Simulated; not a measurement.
# InSb: La on a In site

Aim: put La on a In site into a supercell of InSb (Imm2 host), relax it, and see where its spin, its levels and any extra charge sit.

Computed with an electronic-structure code (DFT PBE, scalar-relativistic, plane waves, PAW, unless a step's input says otherwise).

## Step 1: The starting structure

It takes space group Imm2 (No. 44, orthorhombic). Conventional cell: a = 5.853 Å, b = 6.159 Å, c = 3.161 Å, α = 90.00°, β = 90.00°, γ = 90.00°. Around In (site symmetry mm2) lie 6 Sb at 3.08 to 3.41 Å and 2 In at 3.16 Å. Around Sb (site symmetry mm2) lie 6 In at 3.08 to 3.41 Å and 2 Sb at 3.16 Å.

Structure file:

```
CELL_PARAMETERS angstrom
11.70616 0.00000 0.00000
0.00000 12.31774 0.00000
0.00000 0.00000 12.64317
ATOMIC_POSITIONS crystal
In 0.00000 0.25000 0.02441
In 0.25000 0.00000 0.14941
In 0.50000 0.25000 0.02441
In 0.75000 0.00000 0.14941
In 0.00000 0.75000 0.02441
In 0.00000 0.25000 0.27442
In 0.25000 0.50000 0.14941
In 0.50000 0.75000 0.02441
In 0.25000 0.00000 0.39942
In 0.50000 0.25000 0.27442
In 0.75000 0.50000 0.14941
In 0.75000 0.00000 0.39942
In 0.00000 0.75000 0.27442
In 0.00000 0.25000 0.52441
In 0.25000 0.50000 0.39942
In 0.50000 0.75000 0.27442
In 0.25000 0.00000 0.64941
In 0.50000 0.25000 0.52441
In 0.75000 0.50000 0.39942
In 0.75000 0.00000 0.64941
In 0.00000 0.75000 0.52441
In 0.00000 0.25000 0.77441
In 0.25000 0.50000 0.64941
In 0.50000 0.75000 0.52441
In 0.25000 0.00000 0.89941
In 0.50000 0.25000 0.77441
In 0.75000 0.50000 0.64941
In 0.75000 0.00000 0.89941
In 0.00000 0.75000 0.77441
In 0.25000 0.50000 0.89941
In 0.50000 0.75000 0.77441
In 0.75000 0.50000 0.89941
Sb 0.00000 0.00000 0.03788
Sb 0.50000 0.00000 0.03788
Sb 0.00000 0.50000 0.03788
Sb 0.00000 0.00000 0.28788
Sb 0.25000 0.25000 0.16288
Sb 0.50000 0.50000 0.03788
Sb 0.50000 0.00000 0.28788
Sb 0.75000 0.25000 0.16288
Sb 0.00000 0.50000 0.28788
Sb 0.25000 0.75000 0.16288
Sb 0.00000 0.00000 0.53788
Sb 0.25000 0.25000 0.41288
Sb 0.50000 0.50000 0.28788
Sb 0.75000 0.75000 0.16288
Sb 0.50000 0.00000 0.53788
Sb 0.75000 0.25000 0.41288
Sb 0.00000 0.50000 0.53788
Sb 0.25000 0.75000 0.41288
Sb 0.00000 0.00000 0.78788
Sb 0.25000 0.25000 0.66288
Sb 0.50000 0.50000 0.53788
Sb 0.75000 0.75000 0.41288
Sb 0.50000 0.00000 0.78788
Sb 0.75000 0.25000 0.66288
Sb 0.00000 0.50000 0.78788
Sb 0.25000 0.75000 0.66288
Sb 0.25000 0.25000 0.91288
Sb 0.50000 0.50000 0.78788
Sb 0.75000 0.75000 0.66288
Sb 0.75000 0.25000 0.91288
Sb 0.25000 0.75000 0.91288
Sb 0.75000 0.75000 0.91288
```

The runs take a perfect supercell of 64 atoms; the defect goes to fractional position (0.000, 0.250, 0.024).

## Step 2: The perfect supercell

input.yaml reads:

```yaml
crystal:
  lattice:
    - [11.706156, 0.0, 0.0]
    - [0.0, 12.317744, 0.0]
    - [0.0, 0.0, 12.643168]
  atoms:
    - { symbol: In, position: [0.0, 0.25, 0.024415] }
    - { symbol: In, position: [0.25, 0.0, 0.149415] }
    - { symbol: In, position: [0.5, 0.25, 0.024415] }
    - { symbol: In, position: [0.75, 0.0, 0.149415] }
    - { symbol: In, position: [0.0, 0.75, 0.024415] }
    - { symbol: In, position: [0.0, 0.25, 0.274415] }
    - { symbol: In, position: [0.25, 0.5, 0.149415] }
    - { symbol: In, position: [0.5, 0.75, 0.024415] }
    - { symbol: In, position: [0.25, 0.0, 0.399415] }
    - { symbol: In, position: [0.5, 0.25, 0.274415] }
    - { symbol: In, position: [0.75, 0.5, 0.149415] }
    - { symbol: In, position: [0.75, 0.0, 0.399415] }
    - { symbol: In, position: [0.0, 0.75, 0.274415] }
    - { symbol: In, position: [0.0, 0.25, 0.524415] }
    - { symbol: In, position: [0.25, 0.5, 0.399415] }
    - { symbol: In, position: [0.5, 0.75, 0.274415] }
    - { symbol: In, position: [0.25, 0.0, 0.649415] }
    - { symbol: In, position: [0.5, 0.25, 0.524415] }
    - { symbol: In, position: [0.75, 0.5, 0.399415] }
    - { symbol: In, position: [0.75, 0.0, 0.649415] }
    - { symbol: In, position: [0.0, 0.75, 0.524415] }
    - { symbol: In, position: [0.0, 0.25, 0.774415] }
    - { symbol: In, position: [0.25, 0.5, 0.649415] }
    - { symbol: In, position: [0.5, 0.75, 0.524415] }
    - { symbol: In, position: [0.25, 0.0, 0.899415] }
    - { symbol: In, position: [0.5, 0.25, 0.774415] }
    - { symbol: In, position: [0.75, 0.5, 0.649415] }
    - { symbol: In, position: [0.75, 0.0, 0.899415] }
    - { symbol: In, position: [0.0, 0.75, 0.774415] }
    - { symbol: In, position: [0.25, 0.5, 0.899415] }
    - { symbol: In, position: [0.5, 0.75, 0.774415] }
    - { symbol: In, position: [0.75, 0.5, 0.899415] }
    - { symbol: Sb, position: [0.0, 0.0, 0.037878] }
    - { symbol: Sb, position: [0.5, 0.0, 0.037878] }
    - { symbol: Sb, position: [0.0, 0.5, 0.037878] }
    - { symbol: Sb, position: [0.0, 0.0, 0.287878] }
    - { symbol: Sb, position: [0.25, 0.25, 0.162878] }
    - { symbol: Sb, position: [0.5, 0.5, 0.037878] }
    - { symbol: Sb, position: [0.5, 0.0, 0.287878] }
    - { symbol: Sb, position: [0.75, 0.25, 0.162878] }
    - { symbol: Sb, position: [0.0, 0.5, 0.287878] }
    - { symbol: Sb, position: [0.25, 0.75, 0.162878] }
    - { symbol: Sb, position: [0.0, 0.0, 0.537878] }
    - { symbol: Sb, position: [0.25, 0.25, 0.412878] }
    - { symbol: Sb, position: [0.5, 0.5, 0.287878] }
    - { symbol: Sb, position: [0.75, 0.75, 0.162878] }
    - { symbol: Sb, position: [0.5, 0.0, 0.537878] }
    - { symbol: Sb, position: [0.75, 0.25, 0.412878] }
    - { symbol: Sb, position: [0.0, 0.5, 0.537878] }
    - { symbol: Sb, position: [0.25, 0.75, 0.412878] }
    - { symbol: Sb, position: [0.0, 0.0, 0.787878] }
    - { symbol: Sb, position: [0.25, 0.25, 0.662878] }
    - { symbol: Sb, position: [0.5, 0.5, 0.537878] }
    - { symbol: Sb, position: [0.75, 0.75, 0.412878] }
    - { symbol: Sb, position: [0.5, 0.0, 0.787878] }
    - { symbol: Sb, position: [0.75, 0.25, 0.662878] }
    - { symbol: Sb, position: [0.0, 0.5, 0.787878] }
    - { symbol: Sb, position: [0.25, 0.75, 0.662878] }
    - { symbol: Sb, position: [0.25, 0.25, 0.912878] }
    - { symbol: Sb, position: [0.5, 0.5, 0.787878] }
    - { symbol: Sb, position: [0.75, 0.75, 0.662878] }
    - { symbol: Sb, position: [0.75, 0.25, 0.912878] }
    - { symbol: Sb, position: [0.25, 0.75, 0.912878] }
    - { symbol: Sb, position: [0.75, 0.75, 0.912878] }
basis:
  ecutwfc: 420
  fft_grid_basis: typed
kpoints:
  mp_grid: { grid: [1, 1, 1] }
hamiltonian:
  xc: pbe
  pseudopotentials: { kind: paw }
scf:
  occupations: { method: gaussian, width: 0.05 }
output:
  forces: true
  stress: false
  eigenvalues: true
  bader: false
  write_density: true
  volumetric_format: npy
```

Command:

```sh
$ dft run input.yaml --threads 8 --pin off --max-ram 16384MiB --backend cpu --events-out ev --progress --plain --runs-dir out
```

Output (excerpt; [...] marks lines left out):

```text
Warning: RAYON_NUM_THREADS=8 ignored (pool sized by the plan → 8); use --threads N
[...]
Pseudopotentials: kind: paw
Pseudopotential: In, paw, valence charge 13, recommended cutoff 420 eV (normal), In.paw
Pseudopotential: Sb, paw, valence charge 15, recommended cutoff 420 eV (normal), Sb.paw
Functional definition: PBE
[...]
Crystal: 64 atoms, lattice volume = 1823.062 Å³
Basis set: ecut = 420 eV, 35641 PW (Γ), exchange–correlation on 160×180×180 points (8 copies of the dense FFT grid, shifted against one another)
Bands: 538, of which v1, the nominal top of the filled ones, is band 448 counted from 1 (447 counted from 0)
Symmetry: 128 space group operations
[...]
SCF converged after 7 iterations
Free energy (F): -386629.557870 eV
[...]
E sigma→0 (E₀):  -386629.537341 eV
Entropy (-TS):   -0.041056 eV (-0.642 meV/atom)
Fermi energy:    9.509283 eV
[...]
--- Forces (eV/Å), atoms counted from 1 ---
  atom   1  In     0.00000000     0.00000000    -0.11457322
  atom   2  In    -0.00000000     0.00000000    -0.11457322
  atom   3  In    -0.00000000     0.00000000    -0.11457322
  atom   4  In    -0.00000000     0.00000000    -0.11457322
  atom   5  In     0.00000000     0.00000000    -0.11457322
  atom   6  In    -0.00000000     0.00000000    -0.11457322
  atom   7  In     0.00000000     0.00000000    -0.11457322
  atom   8  In    -0.00000000     0.00000000    -0.11457322
[...]
--- Band table (eV) ---
[...]
```

Run time: 15 s. Hardware: 8 threads of Arm Neoverse V2, shared host; peak memory 2.7 GiB.

[end of part 1 of 4]
